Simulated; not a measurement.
# F on a Si₂W(001) slab cut from the I4/mmm phase: a line through an energy map

How does the energy of F on a Si₂W(001) slab cut from the I4/mmm phase (6 atoms of substrate and one adsorbate in a 1 × 1 cell) vary with height of F7 above the plane of Si6, at position of F7 along the diagonal of the surface cell, from above Si6 = 0.00 Å?

Program: an electronic-structure code. Level of theory: DFT PBE, scalar-relativistic, plane waves, PAW. These are calculated values, not measurements.

3 further runs of the same task are left out: 3 set aside as unsound or not needed. Runs told in other sessions of the task aren't counted.

**1. The structure to begin with**

Symmetry: P4mm, No. 99, tetragonal system. Conventional cell: a = 3.229 Å, b = 3.229 Å, c = 23.437 Å, α = 90.00°, β = 90.00°, γ = 90.00°. Around Si (site symmetry 4mm) lie 1 Si at 2.60 Å and 4 W at 2.63 Å. W (site symmetry 4mm) has 9 Si at 2.57 to 2.63 Å in its first shell of neighbours. Si (site symmetry 4mm) has 5 W at 2.56 to 2.63 Å and 5 Si at 2.60 to 2.61 Å in its first shell of neighbours. Si (site symmetry 4mm) has 5 Si at 2.56 to 2.61 Å and 5 W at 2.57 to 2.62 Å in its first shell of neighbours. W (site symmetry 4mm) is surrounded by 9 Si at 2.56 to 2.62 Å. Around Si (site symmetry 4mm) lie 1 F at 1.12 Å. F (site symmetry 4mm) has 1 Si at 1.12 Å in its first shell of neighbours.

Structure file:

```xyz
7
Lattice="3.2293 0.0000 0.0000 0.0000 3.2293 0.0000 0.0000 0.0000 23.4373" Properties=species:S:1:pos:R:3 pbc="T T T"
Si    0.0000    0.0000    4.0000
W     1.6146    1.6146    5.3015
Si    0.0000    0.0000    6.6029
Si    1.6146    1.6146    7.8757
W     0.0000    0.0000    9.1662
Si    1.6146    1.6146   10.4373
F     1.6146    1.6146   11.5573
```

This is the geometry of the first run shown, built on a cell relaxed beforehand with the same method.

**2. The scan**

Atoms count from 1 in the order of the input.

F is moved along a line over the surface and along the normal, above a rigid substrate.

First coordinate, position of F7 along the diagonal of the surface cell, from above Si6: 8 values from 0.00 to 4.00 Å, periodic. Second coordinate, height of F7 above the plane of Si6: 8 values from 0.41 to 3.43 Å.

Nothing else is relaxed. Points are written as (first, second).

**3. The run at (0.00 Å, 1.12 Å)**

A dipole layer in the vacuum cancels the field that periodic copies would set up if the slab's two faces differ.

Contents of input.yaml:

```yaml
crystal:
  lattice:
    - [3.2292919633, 0.0, 0.0]
    - [0.0, 3.2292919633, 0.0]
    - [0.0, 0.0, 23.4372962574]
  atoms:
    - { symbol: Si, position: [0.0, 0.0, 0.1706681503] }
    - { symbol: W, position: [0.5, 0.5, 0.2261973588] }
    - { symbol: Si, position: [0.0, 0.0, 0.2817265674] }
    - { symbol: Si, position: [0.5, 0.5, 0.3360338627] }
    - { symbol: W, position: [0.0, 0.0, 0.3910963498] }
    - { symbol: Si, position: [0.5, 0.5, 0.4453285116] }
    - { symbol: F, position: [0.5, 0.5, 0.4931155936], spin: 1.0 }
basis:
  ecutwfc: 420
kpoints:
  mp_grid: { grid: [8, 8, 1] }
hamiltonian:
  xc: pbe
  pseudopotentials: { kind: paw, paw: { folder: soft_1 } }
scf:
  occupations: { method: gaussian, width: 0.1 }
output:
  forces: true
  eigenvalues: true
  populations: true
magnetization:
  spin_polarized: true
efield:
  axis: 3
  dipole_correction: true
  ramp_width: 0.04
```

Command:

```console
> dft run input.yaml --threads 1 --pin off --max-ram 3072MiB --backend cpu --events-out ev --progress --plain --runs-dir out
```

Standard output (excerpt; [...] marks lines left out):

```text
Warning: RAYON_NUM_THREADS=1 ignored (pool sized by the plan → 1); use --threads N
[...]
Pseudopotentials: kind: paw
Pseudopotential: Si, paw, valence charge 4, recommended cutoff 420 eV (normal), <dir>
Pseudopotential: W, paw, valence charge 14, recommended cutoff 420 eV (normal), <dir>
Pseudopotential: F, paw, valence charge 7, recommended cutoff 420 eV (normal), <dir>
Functional definition: PBE
[...]
Crystal: 7 atoms, lattice volume = 244.412 Å³
Basis set: ecut = 420 eV, 4799 PW (Γ), exchange–correlation on 48×48×320 points (8 copies of the dense FFT grid, shifted against one another)
Bands: 33, of which v1, the nominal top of the filled ones, is band 26 counted from 1 (25 counted from 0)
Symmetry: 8 space group operations
k-points: 15 of 64
[...]
Starting moments: Σ|m| = 1 μB on 1 of 7 sites
[...]
SCF iter   1: F=—  HF=-24111.311553 eV  |F-HF|=—  |Δ(HF+E_count)|=         —  Δρ=5.30e-2 (↑2.44e-2 ↓5.30e-2)  dr2=1.45e1  dr2_m=1.16e0  M=0.011 μB ∫|m|=0.097 μB  β_m=0.30  ethr=3.10e-3  p=-0.000 e·Å  D=-8.38e-8 V/Å  ΔV_dip=0.00 eV  dr2_dipole=1.63e-1  V_vac-E_F(+/−)=6.94/6.94 eV  [...]
spin=Collinear: LDOS preconditioning applied to the charge; magnetization (m = ρ↑ − ρ↓) channel mixes plain (no charge-response kernel on spin).
[...]
density mixer auto → msr1: a metal under ldos (density of states about μ 0.90 of a free-electron gas's, 34 screened modes)
[...]
SCF iter  12: F=-24113.096375 eV  HF=-24113.096375 eV  |F-HF|=2.62e-10  |Δ(HF+E_count)|=   1.19e-8  Δρ=1.92e-7 (↑1.58e-7 ↓1.92e-7)  dr2=3.28e-10  dr2_m=4.78e-11  M=0.000 μB ∫|m|=0.000 μB  ethr=4.26e-12  p=0.095 e·Å  D=7.02e-2 V/Å  ΔV_dip=-1.65 eV  dr2_dipole=1.04e-10  [...]
WARN: the starting moments were not kept: the SCF closed with an absolute magnetisation of 4.2e-5 μB, where they sum to 1 μB in size (1 site). That is at most 0.1 of that sum. Measured as dr2_m measures the in/out step, that magnetisation stands 1.5e-10 eV from none, at or under the [...]
SCF converged after 12 iterations
Magnetization: 0.0000 μB (25.5000 up, 25.5000 down)
Absolute magnetization: 0.0000 μB (∫|ρ↑−ρ↓|, with the PAW one-centre terms)
Spin contamination: 0.0000 ħ² per cell (⟨S²⟩ above its minimum at these occupations)
[...]
Free energy (F): -24113.096375 eV
[...]
E sigma→0 (E₀):  -24113.085849 eV
Entropy (-TS):   -0.021050 eV (-3.007 meV/atom)
Fermi energy:    3.511710 eV
Dipole field:    D = 0.070216 V/Å  (p = 0.094841 e·Å, saw-weighted, corrected)
Work function:   Φ+ = 2.7382 eV   Φ− = 4.3839 eV
Levels:          The Fermi level and band energies are counted from a zero that moves with the ramp; work functions are not
[...]
--- Forces (eV/Å), atoms counted from 1 ---
  atom   1  Si     0.00000000     0.00000000     0.44436245
  atom   2  W     -0.00000000     0.00000000    -0.11793880
  atom   3  Si    -0.00000000     0.00000000    -0.51518090
  atom   4  Si    -0.00000000     0.00000000    -0.08815732
  atom   5  W      0.00000000     0.00000000    -0.66599492
  atom   6  Si    -0.00000000     0.00000000   -69.38270543
  atom   7  F     -0.00000000     0.00000000    70.32561405
[...]
--- Band table (eV; the first three rows and the last of 30) ---
[...]
--- Löwdin populations: 7 sites ---
  site symbol       q [e]    m [muB]
     0     Si      4.0414     0.0000
     1      W     13.8260     0.0000
     2     Si      3.8799     0.0000
     3     Si      3.9263    -0.0000
     4      W     13.9669     0.0000
     5     Si      3.3253     0.0000
     6      F      7.4290     0.0000
  spilling = 0.011866 (of n_electrons = 51.000000)
```

Run time: 29 s. Hardware: 1 thread of AMD EPYC 7R43 (Zen 3), shared host; peak memory 0.56 GiB.

From the log: work function 2.74 eV (top face), 4.38 eV (bottom face); dipole along +c 0.095 e·Å per cell.

**4. Point (0.00 Å, 1.48 Å)**

Edit input.yaml of step 3 so:

```diff
@@ -12,3 +12,3 @@
     - { symbol: Si, position: [0.5, 0.5, 0.4453285116] }
-    - { symbol: F, position: [0.5, 0.5, 0.4931155936], spin: 1.0 }
+    - { symbol: F, position: [0.5, 0.5, 0.5084757272], spin: 1.0 }
 basis:
```

Command:

```console
> dft run input.yaml --threads 1 --pin off --max-ram 3072MiB --backend cpu --events-out ev --progress --plain --runs-dir out
```

Standard output (excerpt; [...] marks lines left out):

```text
[...]
WARN: the starting moments were not kept: the SCF closed with an absolute magnetisation of 4.8e-5 μB, where they sum to 1 μB in size (1 site). That is at most 0.1 of that sum. Measured as dr2_m measures the in/out step, that magnetisation stands 1.9e-10 eV from none, at or under the [...]
SCF converged after 14 iterations
Magnetization: 0.0000 μB (25.5000 up, 25.5000 down)
Absolute magnetization: 0.0000 μB (∫|ρ↑−ρ↓|, with the PAW one-centre terms)
Spin contamination: 0.0000 ħ² per cell (⟨S²⟩ above its minimum at these occupations)
[...]
Free energy (F): -24123.499566 eV
[...]
E sigma→0 (E₀):  -24123.488119 eV
Entropy (-TS):   -0.022893 eV (-3.270 meV/atom)
Fermi energy:    2.541252 eV
Dipole field:    D = -0.051011 V/Å  (p = -0.068900 e·Å, saw-weighted, corrected)
Work function:   Φ+ = 5.5845 eV   Φ− = 4.3889 eV
Levels:          The Fermi level and band energies are counted from a zero that moves with the ramp; work functions are not
[...]
--- Forces (eV/Å), atoms counted from 1 ---
  atom   1  Si    -0.00000000     0.00000000     0.43815607
  atom   2  W     -0.00000000     0.00000000    -0.04885894
  atom   3  Si    -0.00000000     0.00000000    -0.53930293
  atom   4  Si     0.00000000     0.00000000    -0.22290549
  atom   5  W     -0.00000000     0.00000000    -0.19023420
  atom   6  Si     0.00000000     0.00000000    -5.36983378
  atom   7  F      0.00000000     0.00000000     5.93304069
[...]
--- Band table (eV; the first three rows and the last of 30) ---
[...]
--- Löwdin populations: 7 sites ---
  site symbol       q [e]    m [muB]
     0     Si      4.0396     0.0000
     1      W     13.8291     0.0000
     2     Si      3.8798     0.0000
     3     Si      3.9294     0.0000
     4      W     13.9046     0.0000
     5     Si      3.4281     0.0000
     6      F      7.4072     0.0000
  spilling = 0.011414 (of n_electrons = 51.000000)
```

Run time: 31 s. Hardware: 1 thread of AMD EPYC 7R43 (Zen 3), shared host; peak memory 0.57 GiB.

This gives work function 5.58 eV (top face), 4.39 eV (bottom face); dipole along +c -0.069 e·Å per cell.

**5. The run at (0.00 Å, 1.83 Å)**

Edit input.yaml of step 4 so:

```diff
@@ -12,3 +12,3 @@
     - { symbol: Si, position: [0.5, 0.5, 0.4453285116] }
-    - { symbol: F, position: [0.5, 0.5, 0.5084757272], spin: 1.0 }
+    - { symbol: F, position: [0.5, 0.5, 0.5234091903], spin: 1.0 }
 basis:
```

Command:

```console
> dft run input.yaml --threads 1 --pin off --max-ram 3072MiB --backend cpu --events-out ev --progress --plain --runs-dir out
```

Standard output (excerpt; [...] marks lines left out):

```text
[...]
WARN: the starting moments were not kept: the SCF closed with an absolute magnetisation of 1.3e-5 μB, where they sum to 1 μB in size (1 site). That is at most 0.1 of that sum. Measured as dr2_m measures the in/out step, that magnetisation stands 1.4e-11 eV from none, at or under the [...]
SCF converged after 15 iterations
Magnetization: 0.0000 μB (25.5000 up, 25.5000 down)
Absolute magnetization: 0.0000 μB (∫|ρ↑−ρ↓|, with the PAW one-centre terms)
Spin contamination: 0.0000 ħ² per cell (⟨S²⟩ above its minimum at these occupations)
[...]
Free energy (F): -24123.290229 eV
[...]
E sigma→0 (E₀):  -24123.277197 eV
Entropy (-TS):   -0.026063 eV (-3.723 meV/atom)
Fermi energy:    1.565965 eV
Dipole field:    D = -0.168695 V/Å  (p = -0.227858 e·Å, saw-weighted, corrected)
Work function:   Φ+ = 8.3472 eV   Φ− = 4.3935 eV
Levels:          The Fermi level and band energies are counted from a zero that moves with the ramp; work functions are not
[...]
--- Forces (eV/Å), atoms counted from 1 ---
  atom   1  Si    -0.00000000     0.00000000     0.44811122
  atom   2  W     -0.00000000     0.00000000    -0.04539086
  atom   3  Si    -0.00000000     0.00000000    -0.54085403
  atom   4  Si    -0.00000000     0.00000000    -0.28322954
  atom   5  W      0.00000000     0.00000000     0.07726481
  atom   6  Si     0.00000000     0.00000000     4.37861016
  atom   7  F      0.00000000     0.00000000    -4.03452841
[...]
--- Band table (eV; the first three rows and the last of 30) ---
[...]
--- Löwdin populations: 7 sites ---
  site symbol       q [e]    m [muB]
     0     Si      4.0358     0.0000
     1      W     13.8329     0.0000
     2     Si      3.8793     0.0000
     3     Si      3.9318     0.0000
     4      W     13.8582     0.0000
     5     Si      3.5151     0.0000
     6      F      7.3979     0.0000
  spilling = 0.010764 (of n_electrons = 51.000000)
```

Run time: 41 s. Hardware: 1 thread of AMD EPYC 7R43 (Zen 3), shared host; peak memory 0.56 GiB.

From the log: work function 8.35 eV (top face), 4.39 eV (bottom face); dipole along +c -0.228 e·Å per cell.

**6. Grid point (0.00 Å, 2.23 Å)**

Edit input.yaml of step 5 so:

```diff
@@ -12,3 +12,3 @@
     - { symbol: Si, position: [0.5, 0.5, 0.4453285116] }
-    - { symbol: F, position: [0.5, 0.5, 0.5234091903], spin: 1.0 }
+    - { symbol: F, position: [0.5, 0.5, 0.5404760053], spin: 1.0 }
 basis:
```

Command:

```console
> dft run input.yaml --threads 1 --pin off --max-ram 3072MiB --backend cpu --events-out ev --progress --plain --runs-dir out
```

Standard output (excerpt; [...] marks lines left out):

```text
Warning: RAYON_NUM_THREADS=1 ignored (pool sized by the plan → 1); use --threads N
[...]
[... 5 set-up lines as earlier in the session ...]
[...]
Crystal: 7 atoms, lattice volume = 244.412 Å³
Basis set: ecut = 420 eV, 4799 PW (Γ), exchange–correlation on 48×48×320 points (8 copies of the dense FFT grid, shifted against one another)
Bands: 33, of which v1, the nominal top of the filled ones, is band 26 counted from 1 (25 counted from 0)
[... 1 set-up line as earlier in the session ...]
k-points: 15 of 64
[...]
Starting moments: Σ|m| = 1 μB on 1 of 7 sites
[...]
WARN: the starting moments were not kept: the SCF closed with an absolute magnetisation of 1.2e-5 μB, where they sum to 1 μB in size (1 site). That is at most 0.1 of that sum. Measured as dr2_m measures the in/out step, that magnetisation stands 1.3e-11 eV from none, at or under the [...]
E sigma→0 (E₀):  -24121.444348 eV
Entropy (-TS):   -0.025465 eV (-3.638 meV/atom)
Fermi energy:    0.894468 eV
Dipole field:    D = -0.248067 V/Å  (p = -0.335065 e·Å, saw-weighted, corrected)
Work function:   Φ+ = 10.2110 eV   Φ− = 4.3970 eV
Levels:          The Fermi level and band energies are counted from a zero that moves with the ramp; work functions are not
[...]
--- Forces (eV/Å), atoms counted from 1 ---
  atom   1  Si    -0.00000000     0.00000000     0.45676040
  atom   2  W      0.00000000     0.00000000    -0.04482473
  atom   3  Si     0.00000000     0.00000000    -0.53521982
  atom   4  Si    -0.00000000     0.00000000    -0.27371807
  atom   5  W      0.00000000     0.00000000     0.23169174
  atom   6  Si     0.00000000     0.00000000     4.58614454
  atom   7  F      0.00000000     0.00000000    -4.42084003
[...]
--- Band table (eV; the first three rows and the last of 30) ---
[...]
--- Löwdin populations: 7 sites ---
  site symbol       q [e]    m [muB]
     0     Si      4.0353     0.0000
     1      W     13.8343     0.0000
     2     Si      3.8798    -0.0000
     3     Si      3.9284     0.0000
     4      W     13.8330     0.0000
     5     Si      3.6259     0.0000
     6      F      7.3396     0.0000
  spilling = 0.010268 (of n_electrons = 51.000000)
```

Run time: 33 s. Hardware: 1 thread of AMD EPYC 7R43 (Zen 3), shared host; peak memory 0.56 GiB.

From the log: work function 10.21 eV (top face), 4.40 eV (bottom face); dipole along +c -0.335 e·Å per cell.

(Part 1 of 2 ends here.)
